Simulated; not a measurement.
# TaTiSe4: what a guessed cell relaxes into

The task: take a trial cell of TaTiSe4 to zero force and stress.

Computed with an electronic-structure code (DFT PBE, scalar-relativistic, plane waves, PAW, unless a step's input says otherwise).

2 further runs of the same task are left out: 1 that didn't finish, 1 set aside as unsound or not needed.

### 1 The starting structure

The structure is tetragonal, space group I422 (No. 97). The conventional cell has a = 6.692 Å, b = 6.692 Å, c = 5.530 Å, α = 90.00°, β = 90.00°, γ = 90.00°. Around Ti (site symmetry 422) lie 2 Ta at 2.77 Å and 8 Se at 2.86 Å. Ta (site symmetry 422) has 2 Ti at 2.77 Å and 8 Se at 2.86 Å as nearest neighbours. Se (site symmetry 2) has 2 Ti at 2.86 Å and 2 Ta at 2.86 Å as nearest neighbours.

Structure file:

```
Ti Ta Se
1.0
    -3.34584    3.34584    2.76507
     3.34584   -3.34584    2.76507
     3.34584    3.34584   -2.76507
Ti Ta Se
1 1 4
Direct
  0.00000 0.00000 0.00000
  0.50000 0.50000 0.00000
  0.91399 0.41399 0.82798
  0.58601 0.08601 0.17202
  0.08601 0.91399 0.50000
  0.41399 0.58601 0.50000
```

Recipe of the guess: species swapped into a database cell of MnCoSn4 (I422, No. 97), with Ta on the Mn sites, Ti on the Co sites and Se on the Sn sites. Lengths come from tabulated atomic sizes and are only a guess.

### 2 Probe: one point on a coarse mesh

input.yaml

```yaml
crystal:
  lattice:
    - [-3.34583544, 3.34583544, 2.76506638]
    - [3.34583544, -3.34583544, 2.76506638]
    - [3.34583544, 3.34583544, -2.76506638]
  atoms:
    - { symbol: Ti, position: [0.0, 0.0, 0.0], spin: 1.0 }
    - { symbol: Ta, position: [0.5, 0.5, 0.0] }
    - { symbol: Se, position: [0.91399249, 0.41399249, 0.82798499] }
    - { symbol: Se, position: [0.58600751, 0.08600751, 0.17201501] }
    - { symbol: Se, position: [0.08600751, 0.91399249, 0.5] }
    - { symbol: Se, position: [0.41399249, 0.58600751, 0.5] }
basis:
  ecutwfc: 420
kpoints:
  mp_grid: { grid: [4, 4, 4] }
hamiltonian:
  xc: pbe
scf:
  occupations: { method: gaussian, width: 0.1 }
  lower_state_search: "off"
output:
  forces: true
  stress: true
  eigenvalues: true
  populations: true
magnetization:
  spin_polarized: true
```

Started as:

```
$ dft run input.yaml --threads 1 --pin off --max-ram 2560MiB --backend cpu --events-out ev --progress --plain --runs-dir out
```

The program printed, shortened:

```text
[...]
SCF converged after 18 iterations
Magnetization: 0.0000 μB (44.5000 up, 44.5000 down)
Absolute magnetization: 0.0000 μB (∫|ρ↑−ρ↓|, with the PAW one-centre terms)
Spin contamination: 0.0000 ħ² per cell (⟨S²⟩ above its minimum at these occupations)
Per-site moments (μB) at R_I (Å): [(2.6625904931519906e-7, 1.1405898817500002), (7.576691327179501e-7, 1.1405898817500002), (-1.3949698252770492e-7, 1.179142923195756), (-1.394969829502441e-7, 1.179142923195756), (-1.3949698283715978e-7, 1.179142923195756), (-1.394969824134803e-7, [...]
Free energy (F): -34310.577141 eV
[...]
E sigma→0 (E₀):  -34310.567048 eV
Entropy (-TS):   -0.020187 eV (-3.364 meV/atom)
Fermi energy:    12.015599 eV
[...]
--- Forces (eV/Å), atoms counted from 1 ---
  atom   1  Ti    -0.00000000     0.00000000    -0.00000000
  atom   2  Ta     0.00000000     0.00000000     0.00000000
  atom   3  Se     0.03039734     0.03039734    -0.00000000
  atom   4  Se    -0.03039734    -0.03039734    -0.00000000
  atom   5  Se     0.03039734    -0.03039734    -0.00000000
  atom   6  Se    -0.03039734     0.03039734    -0.00000000
[...]
--- Stress (GPa, compression-positive) ---
      -12.612375       0.000000       0.000000
        0.000000     -12.612375       0.000000
        0.000000       0.000000       3.401438
  P = ⅓ Tr σ = -7.2744 GPa (-72.744 kbar)
--- Band table (eV; the first three rows and the last of 26) ---
[...]
--- Löwdin populations: 6 sites ---
  site symbol       q [e]    m [muB]
     0     Ti     11.3613     0.0000
     1     Ta     12.4875     0.0000
     2     Se     16.2098    -0.0000
     3     Se     16.2098    -0.0000
     4     Se     16.2098    -0.0000
     5     Se     16.2098    -0.0000
  spilling = 0.003507 (of n_electrons = 89.000000)
```

Wall time 60 s (1 thread of Arm Neoverse N1, shared host); peak memory 0.45 GiB.

By site:

```
atom  Löwdin electrons
 Ti1             11.36
 Ta2             12.49
 Se3             16.21
 Se4             16.21
 Se5             16.21
 Se6             16.21
```

The Löwdin counts miss 0.31 of the 89 electrons, which the atomic orbitals do not span, so they are no charges.

From the probe: pressure -7.3 GPa, largest force 0.04 eV/Å, gap on this mesh none (metal). A cheap, loose relaxation comes first.

### 3 Rough relaxation on the coarse mesh

input.yaml, as its differences from that of step 2:

```diff
@@ -28 +28,6 @@
   spin_polarized: true
+relax:
+  adjacent_minimum: "off"
+  f_tol: 0.04
+  max_steps: 70
+  cell: { stress_tol: 0.4 }
```

Started as:

```
$ dft run input.yaml --threads 1 --pin off --max-ram 2560MiB --backend cpu --events-out ev --progress --plain --runs-dir out
```

The program printed:

```text
Warning: RAYON_NUM_THREADS=1 ignored (pool sized by the plan → 1); use --threads N
Engine: dft, aarch64-unknown-linux-gnu
Pseudopotentials: kind: paw
Pseudopotential: Ti, paw, valence charge 12, recommended cutoff 420 eV (normal), Ti.paw
Pseudopotential: Ta, paw, valence charge 13, recommended cutoff 420 eV (normal), Ta.paw
Pseudopotential: Se, paw, valence charge 16, recommended cutoff 420 eV (normal), Se.paw
Functional definition: PBE
  parameter kappa = 0.804
  parameter beta = 0.06672455060314922
  exchange = pbe_x(kappa = kappa, mu = beta*pi^2/3)
  correlation = pbe_c(beta = beta)
Crystal: 6 atoms, lattice volume = 123.815 Å³
Basis set: ecut = 420 eV, 2409 PW (Γ), exchange–correlation on 80×80×80 points (8 copies of the dense FFT grid, shifted against one another)
Bands: 54, of which v1, the nominal top of the filled ones, is band 45 counted from 1 (44 counted from 0)
Symmetry: 8 space group operations
Space group: I422 (ITA 97), of the structure as read, at distance tolerance 5.0e-5 Å
Magnetic group: BNS 97.151 (UNI 811), of the structure as read, at distance tolerance 5.0e-5 Å
k-points: 13 of 64 (time reversal used)
Non-local potential: Ti, projectors of the file, l = 0: 3, l = 1: 2, l = 2: 3, l = 3: 1
Non-local potential: Ta, projectors of the file, l = 0: 3, l = 1: 2, l = 2: 2, l = 3: 1
Non-local potential: Se, projectors of the file, l = 0: 2, l = 1: 2, l = 2: 3, l = 3: 1
PAW form: soft (Blöchl's): semilocal exchange-correlation on the pseudo side does not see the compensation charge
PAW one-centre angular grid: Ti, 590 points (default); XC on 64 Gauss nodes
PAW one-centre angular grid: Ta, 590 points (default); XC on 64 Gauss nodes
PAW one-centre angular grid: Se, 590 points (default); XC on 64 Gauss nodes
Initial density: superposition of atomic densities (chi_scale 0.1, normalization cell, long waves kept (reshape's long-wave potential 0.00 eV rms))
Starting moments: Σ|m| = 1 μB on 1 of 6 sites
Initial wavefunctions: pseudopotential atomic-orbital guess
Functional: x = pbe(κ = 0.804, μ = 0.2195149727645171), c = pbe(β = 0.06672455060314922)
SCF iter   1: F=—  HF=-34315.655457 eV  |F-HF|=—  |Δ(HF+E_count)|=         —  Δρ=7.99e-2 (↑7.99e-2 ↓6.70e-2)  dr2=6.58e1  dr2_m=7.91e-2  M=1.357 μB ∫|m|=1.535 μB  β_m=1.00  ethr=3.10e-3  ⟨swp⟩=6.2  Hψ=4951  notcnv=0
preconditioner: auto → Kerker (q_TF=auto, 2.582 Å⁻¹)  [metal: Δε(μ)=0.013 eV  Ē_g=6.594 eV  σ=0.100 eV  W_gap=0.07  n_scr=34 (ndim 8)  ℏωp=19.2 eV  f_vac=0.000  D(μ)=6.02/eV (n_scr^D=54)]
spin=Collinear: Kerker preconditioning applied to the charge; magnetization (m = ρ↑ − ρ↓) channel mixes plain (no charge-response kernel on spin).
SCF iter   2: F=—  HF=-34312.355783 eV  |F-HF|=—  |Δ(HF+E_count)|=    3.30e0  Δρ=5.77e-2 (↑5.77e-2 ↓2.34e-2)  dr2=1.04e1  dr2_m=5.80e-1  M=0.135 μB ∫|m|=0.408 μB  β_m=0.30  ethr=3.10e-3  ⟨swp⟩=3.1  Hψ=3102  notcnv=0  defer=57
SCF iter   3: F=—  HF=-34311.156446 eV  |F-HF|=—  |Δ(HF+E_count)|=    1.20e0  Δρ=2.92e-2 (↑2.92e-2 ↓1.46e-2)  dr2=2.26e0  dr2_m=2.02e-1  M=0.220 μB ∫|m|=0.527 μB  β_m=0.30  ethr=3.10e-3  ⟨swp⟩=3.0  Hψ=2792  notcnv=0  defer=63
SCF iter   4: F=—  HF=-34310.808239 eV  |F-HF|=—  |Δ(HF+E_count)|=   3.48e-1  Δρ=1.79e-2 (↑1.29e-2 ↓1.79e-2)  dr2=2.68e0  dr2_m=1.65e-2  M=0.493 μB ∫|m|=0.775 μB  β_m=1.00  ethr=2.54e-3  ⟨swp⟩=2.9  Hψ=2963  notcnv=0  defer=50
SCF iter   5: F=—  HF=-34310.758840 eV  |F-HF|=—  |Δ(HF+E_count)|=   4.94e-2  Δρ=2.32e-2 (↑2.32e-2 ↓8.69e-3)  dr2=2.11e0  dr2_m=7.73e-2  M=0.117 μB ∫|m|=0.362 μB  β_m=0.30  ethr=2.54e-3  ⟨swp⟩=2.7  Hψ=1955  notcnv=0  defer=47
SCF iter   6: F=—  HF=-34310.597241 eV  |F-HF|=—  |Δ(HF+E_count)|=   1.62e-1  Δρ=1.26e-2 (↑1.26e-2 ↓3.09e-3)  dr2=4.82e-1  dr2_m=3.44e-2  M=0.113 μB ∫|m|=0.362 μB  β_m=0.30  ethr=2.37e-3  ⟨swp⟩=2.1  Hψ=1736  notcnv=0  defer=53
SCF iter   7: F=—  HF=-34310.577116 eV  |F-HF|=—  |Δ(HF+E_count)|=   2.01e-2  Δρ=7.69e-3 (↑2.72e-3 ↓7.69e-3)  dr2=2.00e-1  dr2_m=8.58e-3  M=0.152 μB ∫|m|=0.402 μB  β_m=0.30  ethr=5.41e-4  ⟨swp⟩=2.3  Hψ=2115  notcnv=0  defer=49
SCF iter   8: F=—  HF=-34310.564810 eV  |F-HF|=—  |Δ(HF+E_count)|=   1.23e-2  Δρ=3.77e-3 (↑2.67e-3 ↓3.77e-3)  dr2=6.07e-3  dr2_m=1.13e-2  M=0.106 μB ∫|m|=0.333 μB  β_m=0.30  ethr=2.25e-4  ⟨swp⟩=2.0  Hψ=1668  notcnv=0  defer=49
SCF iter   9: F=—  HF=-34310.567717 eV  |F-HF|=—  |Δ(HF+E_count)|=   2.91e-3  Δρ=2.97e-3 (↑2.76e-3 ↓2.97e-3)  dr2=1.43e-3  dr2_m=9.07e-3  M=0.086 μB ∫|m|=0.293 μB  β_m=0.30  ethr=6.81e-6  ⟨swp⟩=2.0  Hψ=1572  notcnv=0  defer=49
Mixer restart at iter 9: flushing history
spin-set hold released at iteration 9 (site moments contracting): the magnetisation degrees of freedom join the quasi-Newton model from the next iteration; the mixer history was flushed
SCF iter  10: F=—  HF=-34310.569830 eV  |F-HF|=—  |Δ(HF+E_count)|=   2.11e-3  Δρ=2.51e-3 (↑2.51e-3 ↓2.47e-3)  dr2=5.80e-4  dr2_m=6.92e-3  M=0.073 μB ∫|m|=0.258 μB  β_m=0.46  ethr=1.60e-6  ⟨swp⟩=2.0  Hψ=1504  notcnv=0  defer=49
SCF iter  11: F=—  HF=-34310.575602 eV  |F-HF|=—  |Δ(HF+E_count)|=   5.77e-3  Δρ=1.75e-3 (↑5.55e-4 ↓1.75e-3)  dr2=3.49e-3  dr2_m=1.48e-3  M=0.031 μB ∫|m|=0.137 μB  β_m=0.57  ethr=6.52e-7  ⟨swp⟩=2.2  Hψ=2572  notcnv=0  defer=49
SCF iter  12: F=—  HF=-34310.576948 eV  |F-HF|=—  |Δ(HF+E_count)|=   1.35e-3  Δρ=6.80e-4 (↑6.80e-4 ↓1.53e-4)  dr2=8.34e-4  dr2_m=1.75e-4  M=0.003 μB ∫|m|=0.054 μB  β_m=0.64  ethr=6.52e-7  ⟨swp⟩=2.1  Hψ=2520  notcnv=0  defer=49
SCF iter  13: F=—  HF=-34310.577087 eV  |F-HF|=—  |Δ(HF+E_count)|=   1.39e-4  Δρ=2.06e-4 (↑2.06e-4 ↓1.32e-4)  dr2=2.32e-5  dr2_m=3.07e-5  M=-0.000 μB ∫|m|=0.025 μB  β_m=0.71  ethr=6.52e-7  ⟨swp⟩=1.8  Hψ=1575  notcnv=0  defer=49
SCF iter  14: F=—  HF=-34310.577134 eV  |F-HF|=—  |Δ(HF+E_count)|=   4.65e-5  Δρ=6.85e-5 (↑5.64e-5 ↓6.85e-5)  dr2=7.24e-6  dr2_m=3.78e-6  M=-0.001 μB ∫|m|=0.009 μB  β_m=0.76  ethr=2.60e-8  ⟨swp⟩=2.0  Hψ=2544  notcnv=0  defer=49
SCF iter  15: F=—  HF=-34310.577140 eV  |F-HF|=—  |Δ(HF+E_count)|=   6.78e-6  Δρ=3.07e-5 (↑1.91e-5 ↓3.07e-5)  dr2=2.24e-6  dr2_m=4.78e-7  M=-0.001 μB ∫|m|=0.003 μB  β_m=0.88  ethr=8.13e-9  ⟨swp⟩=2.4  Hψ=2193  notcnv=0  defer=49
SCF iter  16: F=—  HF=-34310.577141 eV  |F-HF|=—  |Δ(HF+E_count)|=   9.40e-7  Δρ=5.41e-6 (↑5.16e-6 ↓5.41e-6)  dr2=1.11e-7  dr2_m=1.87e-8  M=-0.000 μB ∫|m|=0.000 μB  β_m=0.86  ethr=2.52e-9  ⟨swp⟩=2.0  Hψ=1856  notcnv=0  defer=49
iter 17 did not close the SCF: its close was put off for a magnetic moment that had not settled (scf_convergence_deferred on its scf_iter line)
SCF iter  17: F=-34310.577141 eV  HF=-34310.577141 eV  |F-HF|=5.71e-8  |Δ(HF+E_count)|=   1.93e-8  Δρ=3.05e-6 (↑2.39e-6 ↓3.05e-6)  dr2=6.69e-8  dr2_m=1.40e-9  M=-0.000 μB ∫|m|=0.000 μB  β_m=0.93  ethr=1.12e-10  ⟨swp⟩=9.5  Hψ=5193  notcnv=0
iter 18 did not close the SCF: its close was put off until two iterations running show no level that it waits for move by more than its bar (scf_convergence_deferred on its scf_iter line)
SCF iter  18: F=-34310.577141 eV  HF=-34310.577141 eV  |F-HF|=6.26e-10  |Δ(HF+E_count)|=  6.11e-10  Δρ=4.15e-7 (↑3.52e-7 ↓4.15e-7)  dr2=1.54e-9  dr2_m=1.72e-11  M=0.000 μB ∫|m|=0.000 μB  β_m=0.97  ethr=7.52e-11  ⟨swp⟩=2.0  Hψ=4020  notcnv=0
SCF iter  19: F=-34310.577141 eV  HF=-34310.577141 eV  |F-HF|=2.33e-10  |Δ(HF+E_count)|=  3.64e-11  Δρ=1.89e-7 (↑1.89e-7 ↓1.53e-7)  dr2=3.88e-10  dr2_m=4.46e-12  M=0.000 μB ∫|m|=0.000 μB  ethr=1.73e-12  ⟨swp⟩=1.0  Hψ=3174  notcnv=0
WARN: the starting moments were not kept: the SCF closed with an absolute magnetisation of 5.6e-6 μB, where they sum to 1 μB in size (1 site). That is at most 0.1 of that sum. Measured as dr2_m measures the in/out step, that magnetisation stands 3.2e-12 eV from none, at or under the dr2_threshold of 1.0e-7 eV: it is no larger than a step whose dr2_m would equal this threshold. The system may hold no moment; this SCF shows only that its start led to no more than that. To try another start: raise the starting moments (crystal.atoms[].spin, magnetization.per_species, magnetization.initial_magnetization, or on a non-collinear deck that types none of these the spinor_matrix: blocks that start its atoms; where the total moment is fixed, keep their sum and leave initial_magnetization as it is; typed ones take the place of any that the run laid by itself, positive ones on a crystal's lanthanoids without a Hubbard term where scf.initial_density.shell_occupations: [] is typed) or, if the notice of its spin-set hold's release reads "site moments contracting" or "site moments show no strong build", lengthen the hold (scf.mixing.spin_hold: { on: { confirm: 4 } }). Each may lead to a state that holds a moment. A second SCF, from the converged charge density, with the starting moments and any scf.initial_density.shell_occupations laid on it anew, would have followed, and was not run: the deck does not ask for one (magnetization.retry_lost_moments is false, the default). To let it run, set magnetization.retry_lost_moments: true and run the deck again, where that key's refused combinations let it; where memory then withholds it, that run's warning says so.
SCF 1 converged in 19 iterations: F = -34310.577141 eV  dr2 = 3.88e-10
relax step   1: F+E_penalty+E_count = -34310.57714146 eV  Δ(F+E_penalty+E_count) = +0.000e0 eV  max|allowed force component| = 3.040e-2 eV/Å  Δτ_max = 0.0000 Å  P = -7.274 GPa  Ω = 123.815 Å³  (19 SCF iters, dr2 threshold 1.00e-7 eV, accepted)
[... 21 lines left out ...]
relax step   2: F+E_penalty+E_count = -34311.33002434 eV  Δ(F+E_penalty+E_count) = -7.529e-1 eV  max|allowed force component| = 2.967e-2 eV/Å  Δτ_max = 0.0051 Å  P = -1.196 GPa  Ω = 114.500 Å³  energy of the carried Pulay correction = +1.029e-3 eV  (10 SCF iters, dr2 threshold 6.00e-7 eV, accepted)
[... 19 lines left out ...]
relax step   3: F+E_penalty+E_count = -34311.56689654 eV  Δ(F+E_penalty+E_count) = -2.369e-1 eV  max|allowed force component| = 5.253e-3 eV/Å  Δτ_max = 0.0031 Å  P = -0.236 GPa  Ω = 113.130 Å³  energy of the carried Pulay correction = +1.200e-3 eV  (10 SCF iters, dr2 threshold 6.00e-7 eV, accepted)
[... 17 lines left out ...]
relax step   4: F+E_penalty+E_count = -34311.56841050 eV  Δ(F+E_penalty+E_count) = -1.514e-3 eV  max|allowed force component| = 7.599e-3 eV/Å  Δτ_max = 0.0017 Å  P = +0.139 GPa  Ω = 112.726 Å³  energy of the carried Pulay correction = +1.248e-3 eV  (8 SCF iters, dr2 threshold 6.00e-7 eV, accepted)
[... 14 lines left out ...]
relax step   5: F+E_penalty+E_count = -34311.56772825 eV  Δ(F+E_penalty+E_count) = +6.822e-4 eV  max|allowed force component| = 7.550e-3 eV/Å  Δτ_max = 0.0000 Å  P = +0.150 GPa  Ω = 112.726 Å³  stress off target by 2.56e-1 GPa  SCF on the basis re-selected at this cell (its energy is not comparable with the rows above)  (7 SCF iters)
basis re-selected at this cell: Δ(F+E_penalty+E_count) = +6.822e-4 eV, ΔP = +0.011 GPa vs the last step (what re-selecting the basis moved, of the pressure what is left beyond the Pulay correction that the steps carried, after the strain that the cell walked since its last selection, with what the two solves' SCF thresholds leave and, on support functions, any second-order correction that the steps lacked; it is no measure of the basis error at this ecutwfc). The dense FFT grid was sized anew with the basis: this SCF ran on 36×36×36 points, the steps before it on 40×40×40, so part of this shift can come from that change (see relax.cell in the input reference). This SCF's stress stands 2.56e-1 GPa from its target on what of the cell is left free (relax.cell.stress_tol is 4.00e-1 GPa) and its largest allowed force component is 7.55e-3 eV/Å (relax.f_tol is 4.00e-2 eV/Å): within both
SCF converged after 7 iterations
Magnetization: 0.0000 μB (44.5000 up, 44.5000 down)
Absolute magnetization: 0.0000 μB (∫|ρ↑−ρ↓|, with the PAW one-centre terms)
Spin contamination: 0.0000 ħ² per cell (⟨S²⟩ above its minimum at these occupations)
Per-site moments (μB) at R_I (Å): [(1.6949613689305152e-6, 1.1315030261199384), (-5.988854813432743e-7, 1.1315030261199384), (-1.9357091202283818e-7, 1.1315030261199384), (-1.9357091207063125e-7, 1.1315030261199384), (-1.9357091184562677e-7, 1.1315030261199384), (-1.9357091215609343e-7, 1.1315030261199384)]
Free energy (F): -34311.567728 eV
Harris-Foulkes:  -34311.567728 eV  (|F-HF|=7.28e-11)
Internal energy: -34311.563788 eV  (E = F + TS)
E sigma→0 (E₀):  -34311.565758 eV
Entropy (-TS):   -0.003940 eV (-0.657 meV/atom)
Fermi energy:    13.725759 eV
--- Per-component energies (eV) ---
  E_band       = -1568.604733
  E_kinetic    = 1114.927816
  E_local      = -9672.261831  (includes V_loc(G=0)·N_el)
  E_nonlocal   = -2358.667443
  E_hartree    = 4739.575072
  E_xc         = -735.016471
  E_vxc        = -722.072730  (∫ρ·V_xc dr)
  E_paw        = -17090.145980  (= ΣΔE_a)
  E_vpaw       = 590.320827  (= ΣTr[D̂ρ^β])
  E_aug_tail   = -0.002104  (compensation charges beyond the density's cutoff)
  E_ewald      = -10309.972848
  E_smearing   = -0.003940  (= −TS)
  E_closure    = -0.000000  (closes the sum)
  Σ components = -34311.567728   (vs F -34311.567728, Δ=0.00e0)
--- Forces (eV/Å), atoms counted from 1 ---
  atom   1  Ti    -0.00000000     0.00000000     0.00000000
  atom   2  Ta     0.00000000     0.00000000     0.00000000
  atom   3  Se     0.00755011     0.00755011     0.00000000
  atom   4  Se    -0.00755011    -0.00755011     0.00000000
  atom   5  Se     0.00755011    -0.00755011     0.00000000
  atom   6  Se    -0.00755011     0.00755011    -0.00000000
  max |Σ_I F_I| component: 1.39e-17 eV/Å
--- Stress (GPa, compression-positive) ---
        0.256182       0.000000       0.000000
        0.000000       0.256182       0.000000
        0.000000      -0.000000      -0.062533
  P = ⅓ Tr σ = 0.1499 GPa (1.499 kbar)
--- Band table (eV; the first three rows and the last of 26) ---
  k-point 0 ↑: bands = ["-55.2603", "-43.8696", "-34.4560", "-34.4550", "-34.4505", "-34.4505", "-34.4489", "-34.4483", "-34.4483", "-34.4456", "-34.4198", "-34.4185", "-34.4185", "-34.4182", "-34.4020", "-34.4001", "-34.3998", "-34.3998", "-34.3959", "-34.3932", "-34.3889", "-34.3889", "-21.8006", "-21.8006", "-21.6647", "-20.2109", "-20.2109", "-19.9730", "-1.8907", "0.7152", "1.0344", "1.0344", "7.8376", "8.4816", "8.4816", "9.1003", "9.4929", "9.5216", "9.5216", "9.5600", "11.0210", "12.0631", "13.3860", "13.8303", "14.0892", "14.0892", "14.1722", "14.9185", "14.9185", "15.6596", "15.6596", "15.9430", "15.9979", "17.3953"]
[... 3 lines left out ...]
--- Relaxed structure (4 steps of the walk, 4 accepted, 1 SCFs on fresh bases) ---
  F+E_penalty+E_count = -34311.56772825 eV   max|allowed force component| = 7.550e-3 eV/Å   (the final SCF, on the basis selected at the relaxed cell)
  cell:  # Å, volume = 112.7262 Å³
    - [-3.079477001909231, 3.079477001909231, 2.971739703910083]
    - [3.079477001909231, -3.079477001909231, 2.971739703910083]
    - [3.079477001909231, 3.079477001909231, -2.971739703910083]
  atoms:
    - { symbol: Ti, position: [3.240452771596821e-20, -1.2732696208988149e-33, 3.240452771596787e-20] }
    - { symbol: Ta, position: [0.5, 0.5, 3.2404527715969097e-20] }
    - { symbol: Se, position: [0.9129521714096498, 0.4129521714096498, 0.8259043428192998] }
    - { symbol: Se, position: [0.5870478285903502, 0.08704782859035018, 0.17409565718070028] }
    - { symbol: Se, position: [0.08704782859035012, 0.9129521714096499, 0.5] }
    - { symbol: Se, position: [0.4129521714096499, 0.5870478285903502, 0.5] }
--- Löwdin populations: 6 sites ---
  site symbol       q [e]    m [muB]
     0     Ti     11.3958     0.0000
     1     Ta     12.5202    -0.0000
     2     Se     16.1896    -0.0000
     3     Se     16.1896    -0.0000
     4     Se     16.1896    -0.0000
     5     Se     16.1896    -0.0000
  spilling = 0.003659 (of n_electrons = 89.000000)
```

Run time: 3.5 min. Hardware: 1 thread of Arm Neoverse N1, shared host; peak memory 0.47 GiB.

Relaxation path:

```
step  E - E(step 1) (eV/cell)  largest force component (eV/Å)  pressure (GPa)  volume (Å³)
   1                   0.0000                          0.0304           -7.27       123.82
   2                  -0.7529                          0.0297           -1.20       114.50
   3                  -0.9898                          0.0053           -0.24       113.13
   4                  -0.9913                          0.0076            0.14       112.73
   5                  -0.9906                          0.0076            0.15       112.73
```

Step 1 is the start. Step 5 repeats the geometry before it on a plane-wave basis chosen anew for that cell, so its energy need not be comparable with the rows above.

Lengths and angles in the start's conventional setting:

|  | before | after | change |
| --- | --- | --- | --- |
| a (Å) | 6.692 | 6.159 | -8.0 % |
| b (Å) | 6.692 | 6.159 | -8.0 % |
| c (Å) | 5.530 | 5.943 | +7.5 % |
| volume (Å³/atom) | 20.64 | 18.79 | -9.0 % |
| shortest distance (Å) | 2.765 | 2.743 | -0.8 % |
| space group (0.01 Å) | I422 | I422 | same |

The run keeps the 8 symmetry operations of the start, so it could not have lowered the symmetry.

By site:

```
atom  Löwdin electrons
 Ti1             11.40
 Ta2             12.52
 Se3             16.19
 Se4             16.19
 Se5             16.19
 Se6             16.19
```

The Löwdin counts miss 0.33 of the 89 electrons, which the atomic orbitals do not span, so they are no charges.

[end of part 1 of 2]
